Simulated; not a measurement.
# GaBHCl (triplet): one geometry, many settings at a displaced geometry (v1)

Aim: run GaBHCl (triplet) at one geometry under a spread of methods and options, and see what each costs and gives.

Program: an electronic-structure code, Gaussian basis. Level of theory: the settings change from run to run. These are calculated values, not measurements.

26 further runs of the same task are left out: 2 for a known fault of the program, 13 that didn't finish, 11 set aside as unsound or not needed. Runs told in other sessions of the task aren't counted.

**1. The system**

The geometry is a PBE0/def2-TZVP stationary point (not a proven minimum) with its atoms shifted at random (size 0.040 Å). No spin-orbit coupling is included. The filled d shell of Ga may be among the frozen orbitals whatever the setting's name suggests.

4 atoms, charge 0, spin multiplicity 3.

Atoms are counted from 1 here; the program's logs count them from 0.

Bond lengths: B1–Ga2 1.916 Å, B1–H4 1.156 Å, Ga2–Cl3 2.148 Å. Angles: Ga2–B1–H4 149.6°, B1–Ga2–Cl3 163.7°.

**2. CCSD on UHF/6-31G**

Contents of in.yaml:

```yaml
crystal:
  periodic: [false, false, false]
  atoms:
    - {symbol: B, position_ang: [0.002337, -0.267146, 1.194692]}
    - {symbol: Ga, position_ang: [0.001504, 0.157667, -0.673401]}
    - {symbol: Cl, position_ang: [0.049468, 0.029731, -2.817207]}
    - {symbol: H, position_ang: [-0.053309, 0.079748, 2.295915]}
basis:
  gaussian: {orbitals: 6-31G}
magnetization: {spin_polarized: true, initial_magnetization: 2}
correlation: {method: ccsd, electrons: outside_noble_gas}
```

Started as:

```bash
$ dft run in.yaml --threads 1 --pin off --events-out ev --progress --plain --max-ram 2393MiB
```

The log of the run (excerpt; [...] marks lines left out):

```text
Functional definition: HF
  name "HF"
  cite "Fock, Z. Phys. 61, 126 (1930) doi:10.1007/BF01340294"
  parent pbe
[...]
551 factors; integrals over basis functions are off by at most 2.4e-4 eV
[...]
mean field -65514.17712953 eV, -2407.6016024059 hartree, gradient 5.3e-6 eV, S^2 2.023289; 7 other end points of the search recorded, 0 dependent functions left out
determinant -65514.17712953 eV, -2407.6016024059 hartree, with singles and doubles -65517.78187973 eV, -2407.7340745326 hartree
determinant -65512.17200924 eV, -2407.5279155946 hartree, with singles and doubles -65515.48214769 eV, -2407.6495609389 hartree
determinant -65511.17308280 eV, -2407.4912057249 hartree, with singles and doubles -65514.85285976 eV, -2407.6264350340 hartree
determinant -65510.92371008 eV, -2407.4820414466 hartree, with singles and doubles -65514.27103002 eV, -2407.6050531854 hartree
20 core orbitals not correlated: weight in the atoms' cores, before any rotation towards them, 0.945 or more for the frozen orbitals, at most 0.048 for the correlated occupied ones
reference -65514.17712953 eV, -2407.6016024059 hartree; 8, 6 occupied and 25, 27 virtual orbitals, 551 factors
second order -2.96134932 eV of doubles, -0.00000000 eV of singles
cycle   1  -3.60500510 eV  change   -2.5e-4 eV  update   8.9e-4
[...]
cycle   7  -3.60516819 eV  change    8.3e-6 eV  update   7.2e-6
Total energy: -65517.78229772 eV, -2407.7340898933 hartree
```

It took 4.3 s on 1 thread of Arm Neoverse V1, shared host.

From the report: ⟨S²⟩ of the determinant 2.023 (pure triplet: 2.00); correlation -3.6052 eV; T1 0.018; largest double amplitude 0.06.

**3. CCSDT on UHF/6-31G**

in.yaml: that of step 2 with these lines changed.

```diff
@@ -10,2 +10,3 @@
 magnetization: {spin_polarized: true, initial_magnetization: 2}
-correlation: {method: ccsd, electrons: outside_noble_gas}
+correlation: {method: ccsdt, electrons: outside_noble_gas}
+scf: {lower_state_search: off}
```

Launched as before.

The log of the run (excerpt; [...] marks lines left out):

```text
Functional definition: HF
  name "HF"
  cite "Fock, Z. Phys. 61, 126 (1930) doi:10.1007/BF01340294"
  parent pbe
[...]
950 factors; integrals over basis functions are off by at most 9.5e-8 eV
[...]
mean field -65514.17745092 eV, -2407.6016142168 hartree, gradient 5.4e-6 eV, S^2 2.023290; 0 other end points of the search recorded, 0 dependent functions left out
20 core orbitals not correlated: weight in the atoms' cores, before any rotation towards them, 0.945 or more for the frozen orbitals, at most 0.048 for the correlated occupied ones
reference -65514.17745092 eV, -2407.6016142168 hartree; 8, 6 occupied and 25, 27 virtual orbitals, 950 factors
second order -2.96138931 eV of doubles, -0.00000000 eV of singles
cycle   1  -3.36653330 eV  change   -4.1e-1 eV  update   8.1e-2
[...]
cycle  16  -3.73518591 eV  change   -8.0e-7 eV  update   1.5e-6
Total energy: -65517.91263683 eV, -2407.7388797672 hartree
Checks for a lower state left out: stability, starts, cluster_reference, orbital_swaps, neighbouring_geometries, increment
```

Wall time 21 s (1 thread of Arm Neoverse V1, shared host).

From the report: ⟨S²⟩ of the determinant 2.023 (pure triplet: 2.00); correlation -3.7352 eV; T1 0.017; largest double amplitude 0.06.

**4. CCSD on UHF/6-31G**

in.yaml: that of step 3 with these lines changed.

```diff
@@ -10,3 +10,4 @@
 magnetization: {spin_polarized: true, initial_magnetization: 2}
-correlation: {method: ccsdt, electrons: outside_noble_gas}
-scf: {lower_state_search: off}
+correlation: {method: ccsd, electrons: valence}
+scf: {omitted_lower_state_checks: [cluster_reference]}
+output: {forces: true}
```

Launched as before.

The log of the run (excerpt; [...] marks lines left out):

```text
Functional definition: HF
  name "HF"
  cite "Fock, Z. Phys. 61, 126 (1930) doi:10.1007/BF01340294"
  parent pbe
[...]
551 factors; integrals over basis functions are off by at most 2.4e-4 eV
[...]
mean field -65514.17712953 eV, -2407.6016024059 hartree, gradient 5.3e-6 eV, S^2 2.023289; 4 other end points of the search recorded, 0 dependent functions left out
15 core orbitals not correlated: weight in the atoms' cores, before any rotation towards them, 1.000 or more for the frozen orbitals, at most 0.000 for the correlated occupied ones
reference -65514.17712953 eV, -2407.6016024059 hartree; 13, 11 occupied and 25, 27 virtual orbitals, 551 factors
second order -7.64526323 eV of doubles, -0.00000000 eV of singles
cycle   1  -7.46741221 eV  change    1.8e-1 eV  update   8.3e-2
[...]
cycle  15  -7.82723862 eV  change    5.2e-7 eV  update   4.1e-7
[...]
Total energy: -65522.00436815 eV, -2407.8892481197 hartree
Atom 0 at     0.002337    -0.267146     1.194692 Å, force     0.062638    -0.495662    -0.862566 eV/Å
Atom 1 at     0.001504     0.157667    -0.673401 Å, force    -0.039577     0.247081     0.917296 eV/Å
Atom 2 at     0.049468     0.029731    -2.817207 Å, force     0.029164    -0.119023    -1.000820 eV/Å
Atom 3 at    -0.053309     0.079748     2.295915 Å, force    -0.052225     0.367604     0.946090 eV/Å
Dipole moment:    -0.008561     0.068539     0.187333 e Å
Checks for a lower state left out: cluster_reference
```

Wall time 7 s (1 thread of Arm Neoverse V1, shared host).

From the report: ⟨S²⟩ of the determinant 2.023 (pure triplet: 2.00); correlation -7.8272 eV; T1 0.015; largest double amplitude 0.06.

**5. BCCD(T) on ROHF/cc-pVDZ**

in.yaml: that of step 4 with these lines changed.

```diff
@@ -8,6 +8,6 @@
 basis:
-  gaussian: {orbitals: 6-31G}
-magnetization: {spin_polarized: true, initial_magnetization: 2}
-correlation: {method: ccsd, electrons: valence}
+  gaussian: {orbitals: cc-pVDZ}
+magnetization: {spin_polarized: false, initial_magnetization: 2}
+correlation: {method: bccd_t, electrons: outside_noble_gas, diis_vectors: 12}
+accuracy: high
 scf: {omitted_lower_state_checks: [cluster_reference]}
-output: {forces: true}
```

Launched as before.

The log of the run (excerpt; [...] marks lines left out):

```text
Functional definition: HF
  name "HF"
  cite "Fock, Z. Phys. 61, 126 (1930) doi:10.1007/BF01340294"
  parent pbe
[...]
1326 factors; integrals over basis functions are off by at most 4.5e-9 eV
[...]
mean field -65523.48483228 eV, -2407.9436541729 hartree, gradient 2.3e-8 eV, S^2 2.000000; 0 other end points of the search recorded, 0 dependent functions left out
20 core orbitals not correlated: weight in the atoms' cores, before any rotation towards them, 0.975 or more for the frozen orbitals, at most 0.023 for the correlated occupied ones
reference -65523.48483228 eV, -2407.9436541729 hartree; 8, 6 occupied and 36, 38 virtual orbitals, 1326 factors
second order -6.65054108 eV of doubles, -0.06767833 eV of singles
cycle   1  -7.37679901 eV  change   -6.6e-1 eV  update   6.9e-2
[...]
cycle  26  -7.58972888 eV  change  -1.8e-10 eV  update   1.5e-9
perturbative correction -0.22755001 eV, -0.0083623085 hartree
Total energy: -65531.30211116 eV, -2408.2309338733 hartree
Checks for a lower state left out: cluster_reference
```

Run time: 9 s. Hardware: 1 thread of Arm Neoverse V1, shared host; peak memory 0.32 GiB.

From the report: correlation -7.8173 eV; largest double amplitude 0.07.

**6. MP2 on ROHF/cc-pVDZ**

in.yaml: that of step 5 with these lines changed.

```diff
@@ -10,4 +10,2 @@
 magnetization: {spin_polarized: false, initial_magnetization: 2}
-correlation: {method: bccd_t, electrons: outside_noble_gas, diis_vectors: 12}
-accuracy: high
-scf: {omitted_lower_state_checks: [cluster_reference]}
+correlation: {method: mp2, electrons: outside_noble_gas}
```

Launched as before.

The log of the run:

```text
Functional definition: HF
  name "HF"
  cite "Fock, Z. Phys. 61, 126 (1930) doi:10.1007/BF01340294"
  parent pbe
  exchange = exact_x
  correlation = 0
694 factors; integrals over basis functions are off by at most 1.3e-3 eV
mean field evaluation 1: about -65522.2832 eV, gradient 1.4e1 eV
mean field evaluation 2: about -65522.3069 eV, gradient 1.4e1 eV
mean field evaluation 4: about -65523.4617 eV, gradient 1.7e0 eV
mean field evaluation 8: about -65523.4837 eV, gradient 1.6e-1 eV
mean field evaluation 16: about -65523.4846 eV, gradient 1.6e-6 eV
mean field -65523.48461418 eV, -2407.9436461583 hartree, gradient 1.5e-6 eV, S^2 2.000000; 0 other end points of the search recorded, 0 dependent functions left out
mean field evaluation 32: about -65523.3444 eV, gradient 2.0e0 eV
20 core orbitals not correlated: weight in the atoms' cores, before any rotation towards them, 0.975 or more for the frozen orbitals, at most 0.023 for the correlated occupied ones
reference -65523.48461418 eV, -2407.9436461583 hartree; 8, 6 occupied and 36, 38 virtual orbitals, 694 factors
second order -6.65051793 eV of doubles, -0.06767830 eV of singles
Total energy: -65530.20281041 eV, -2408.1905353159 hartree
```

Run time: 2.2 s. Hardware: 1 thread of Arm Neoverse V1, shared host.

**7. BCCD(T) on UHF/cc-pVDZ**

in.yaml: that of step 6 with these lines changed.

```diff
@@ -9,3 +9,4 @@
   gaussian: {orbitals: cc-pVDZ}
-magnetization: {spin_polarized: false, initial_magnetization: 2}
-correlation: {method: mp2, electrons: outside_noble_gas}
+magnetization: {spin_polarized: true, initial_magnetization: 2}
+correlation: {method: bccd_t, electrons: outside_noble_gas}
+scf: {omitted_lower_state_checks: [cluster_reference]}
```

Launched as before.

The log of the run (excerpt; [...] marks lines left out):

```text
Functional definition: HF
  name "HF"
  cite "Fock, Z. Phys. 61, 126 (1930) doi:10.1007/BF01340294"
  parent pbe
[...]
694 factors; integrals over basis functions are off by at most 1.3e-3 eV
[...]
mean field -65523.62083053 eV, -2407.9486520165 hartree, gradient 7.2e-6 eV, S^2 2.023144; 2 other end points of the search recorded, 0 dependent functions left out
20 core orbitals not correlated: weight in the atoms' cores, before any rotation towards them, 0.976 or more for the frozen orbitals, at most 0.022 for the correlated occupied ones
reference -65523.62083053 eV, -2407.9486520165 hartree; 8, 6 occupied and 36, 38 virtual orbitals, 694 factors
second order -6.55883247 eV of doubles, -0.00000000 eV of singles
cycle   1  -7.22347889 eV  change   -6.6e-1 eV  update   7.1e-2
[...]
cycle  12  -7.45669560 eV  change    1.3e-6 eV  update   1.2e-5
perturbative correction -0.22742763 eV, -0.0083578114 hartree
Total energy: -65531.30495376 eV, -2408.2310383370 hartree
Checks for a lower state left out: cluster_reference
```

Wall time 3.5 s (1 thread of Arm Neoverse V1, shared host).

From the report: ⟨S²⟩ of the determinant 2.023 (pure triplet: 2.00); correlation -7.6841 eV; largest double amplitude 0.07.

**8. BCCD on ROHF/cc-pVDZ**

in.yaml: that of step 7 with these lines changed.

```diff
@@ -9,4 +9,4 @@
   gaussian: {orbitals: cc-pVDZ}
-magnetization: {spin_polarized: true, initial_magnetization: 2}
-correlation: {method: bccd_t, electrons: outside_noble_gas}
-scf: {omitted_lower_state_checks: [cluster_reference]}
+magnetization: {spin_polarized: false, initial_magnetization: 2}
+correlation: {method: bccd, electrons: outside_noble_gas}
+scf: {lower_state_search: light}
```

Same command.

The log of the run (excerpt; [...] marks lines left out):

```text
Functional definition: HF
  name "HF"
  cite "Fock, Z. Phys. 61, 126 (1930) doi:10.1007/BF01340294"
  parent pbe
[...]
694 factors; integrals over basis functions are off by at most 1.3e-3 eV
[...]
mean field -65523.48461418 eV, -2407.9436461583 hartree, gradient 1.5e-6 eV, S^2 2.000000; 1 other end points of the search recorded, 0 dependent functions left out
[...]
determinant -65523.48461418 eV, -2407.9436461583 hartree, with singles and doubles -65531.08162680 eV, -2408.2228312225 hartree
determinant -65520.29458884 eV, -2407.8264148892 hartree, with singles and doubles -65528.05464026 eV, -2408.1115915188 hartree
20 core orbitals not correlated: weight in the atoms' cores, before any rotation towards them, 0.975 or more for the frozen orbitals, at most 0.023 for the correlated occupied ones
reference -65523.48461418 eV, -2407.9436461583 hartree; 8, 6 occupied and 36, 38 virtual orbitals, 694 factors
second order -6.65051793 eV of doubles, -0.06767830 eV of singles
cycle   1  -7.59081802 eV  change    6.2e-3 eV  update   5.7e-3
[...]
cycle   9  -7.58971183 eV  change    1.1e-6 eV  update   9.9e-6
Total energy: -65531.07432601 eV, -2408.2225629235 hartree
```

Wall time 7 s (1 thread of Arm Neoverse V1, shared host).

From the report: correlation -7.5897 eV; largest double amplitude 0.07.

**9. BCCD(T) on ROHF/cc-pVDZ**

in.yaml: that of step 8 with these lines changed.

```diff
@@ -10,3 +10,4 @@
 magnetization: {spin_polarized: false, initial_magnetization: 2}
-correlation: {method: bccd, electrons: outside_noble_gas}
-scf: {lower_state_search: light}
+correlation: {method: bccd_t, electrons: outside_noble_gas}
+accuracy: high
+output: {forces: true}
```

Same command.

The log of the run (excerpt; [...] marks lines left out):

```text
Functional definition: HF
  name "HF"
  cite "Fock, Z. Phys. 61, 126 (1930) doi:10.1007/BF01340294"
  parent pbe
[...]
1326 factors; integrals over basis functions are off by at most 4.5e-9 eV
[...]
mean field -65523.48483228 eV, -2407.9436541729 hartree, gradient 2.3e-8 eV, S^2 2.000000; 1 other end points of the search recorded, 0 dependent functions left out
[...]
determinant -65523.48483228 eV, -2407.9436541729 hartree, with singles and doubles -65531.08186190 eV, -2408.2228398622 hartree
determinant -65520.29482570 eV, -2407.8264235934 hartree, with singles and doubles -65528.05489565 eV, -2408.1116009041 hartree
20 core orbitals not correlated: weight in the atoms' cores, before any rotation towards them, 0.975 or more for the frozen orbitals, at most 0.023 for the correlated occupied ones
reference -65523.48483228 eV, -2407.9436541729 hartree; 8, 6 occupied and 36, 38 virtual orbitals, 1326 factors
second order -6.65054108 eV of doubles, -0.06767833 eV of singles
cycle   1  -7.59083516 eV  change    6.2e-3 eV  update   5.7e-3
[...]
cycle  23  -7.58972888 eV  change   1.0e-10 eV  update   1.7e-9
perturbative correction -0.22755001 eV, -0.0083623085 hartree
[...]
Total energy: -65531.30211116 eV, -2408.2309338733 hartree
Atom 0 at     0.002337    -0.267146     1.194692 Å, force     0.056010    -0.470372    -0.639384 eV/Å
Atom 1 at     0.001504     0.157667    -0.673401 Å, force    -0.007052     0.163981    -0.518989 eV/Å
Atom 2 at     0.049468     0.029731    -2.817207 Å, force     0.004539    -0.029385     0.000727 eV/Å
Atom 3 at    -0.053309     0.079748     2.295915 Å, force    -0.053498     0.335776     1.157646 eV/Å
Dipole moment:    -0.006454     0.095276    -0.059609 e Å
```

Wall time 35 s (1 thread of Arm Neoverse V1, shared host); peak memory 0.5 GiB.

From the report: correlation -7.8173 eV; largest double amplitude 0.07.

**10. CCSD on UHF/STO-3G**

Contents of in.yaml:

```yaml
crystal:
  periodic: [false, false, false]
  atoms:
    - {symbol: B, position_ang: [0.002337, -0.267146, 1.194692]}
    - {symbol: Ga, position_ang: [0.001504, 0.157667, -0.673401]}
    - {symbol: Cl, position_ang: [0.049468, 0.029731, -2.817207]}
    - {symbol: H, position_ang: [-0.053309, 0.079748, 2.295915]}
basis:
  gaussian: {orbitals: STO-3G}
magnetization: {spin_polarized: true, initial_magnetization: 2}
correlation: {method: ccsd, electrons: outside_noble_gas}
scf: {omitted_lower_state_checks: [cluster_reference]}
```

Same command.

The log of the run (excerpt; [...] marks lines left out):

```text
Functional definition: HF
  name "HF"
  cite "Fock, Z. Phys. 61, 126 (1930) doi:10.1007/BF01340294"
  parent pbe
[...]
350 factors; integrals over basis functions are off by at most 2.0e-4 eV
[...]
mean field -64775.15919741 eV, -2380.4431943251 hartree, gradient 1.1e-6 eV, S^2 2.699887; 22 other end points of the search recorded, 0 dependent functions left out
20 core orbitals not correlated, not the lowest: weight in the atoms' cores, before any rotation towards them, 0.050 or more for the frozen orbitals, at most 0.161 for the correlated occupied ones
reference -64775.15919741 eV, -2380.4431943251 hartree; 8, 6 occupied and 5, 7 virtual orbitals, 350 factors
second order -1.03852586 eV of doubles, -0.00000000 eV of singles
cycle   1  -1.30735533 eV  change   -2.7e-1 eV  update   6.1e-2
[...]
cycle  11  -1.51762627 eV  change    1.7e-6 eV  update   8.5e-6
Total energy: -64776.67682369 eV, -2380.4989660620 hartree
Checks for a lower state left out: cluster_reference
```

Wall time 6 s (1 thread of Arm Neoverse V1, shared host).

From the report: ⟨S²⟩ of the determinant 2.700 (pure triplet: 2.00); correlation -1.5176 eV; T1 0.017; largest double amplitude 0.05. The determinant of CCSD (⟨S²⟩ 2.70) is far from a pure spin state, so its energy mixes those of several spin states; that is harmless only where they are near-degenerate.

**11. All runs side by side**

Where basis and cores are those of an earlier UCCSDT(Q)/cc-pVDZ run (-65531.3599 eV), and the records show the same count of frozen orbitals and kind of state, the miss against it is given; a blank cell means that this couldn't be shown.

| level | correlated | functions | energy (eV) | from UCCSDT(Q) (meV) | time |
| --- | --- | --- | --- | --- | --- |
| CCSD on UHF/6-31G | outside noble gas | 53 | -65517.7823 |  | 4.3 s |
| CCSDT on UHF/6-31G | outside noble gas | 53 | -65517.9126 |  | 21 s |
| CCSD on UHF/6-31G | valence | 53 | -65522.0044 |  | 7 s |
| BCCD(T) on ROHF/cc-pVDZ | outside noble gas | 64 | -65531.3021 | 57.8 | 9 s |
| MP2 on ROHF/cc-pVDZ | outside noble gas | 64 | -65530.2028 | 1157.1 | 2.2 s |
| BCCD(T) on UHF/cc-pVDZ | outside noble gas | 64 | -65531.3050 | 54.9 | 3.5 s |
| BCCD on ROHF/cc-pVDZ | outside noble gas | 64 | -65531.0743 | 285.5 | 7 s |
| BCCD(T) on ROHF/cc-pVDZ | outside noble gas | 64 | -65531.3021 | 57.8 | 35 s |
| CCSD on UHF/STO-3G | outside noble gas | 33 | -64776.6768 |  | 6 s |

**12. What came out**

```
quantity                          value
    runs                              9
quickest     MP2 on ROHF/cc-pVDZ, 2.2 s
 slowest  BCCD(T) on ROHF/cc-pVDZ, 35 s
```

Total energies in different bases, with other cores or another treatment of relativity can't be set against each other. «valence» and «outside noble gas» are the program's key words; the logs give how many orbitals each freezes, and for Ga to Kr the 3d shell needn't follow the word's plain sense. BCCD(T) on ROHF/cc-pVDZ took 16 times as long as MP2 on ROHF/cc-pVDZ; the jobs differ in more than the method. Among the correlated runs with a miss given, it spans +55 to +1157 meV.
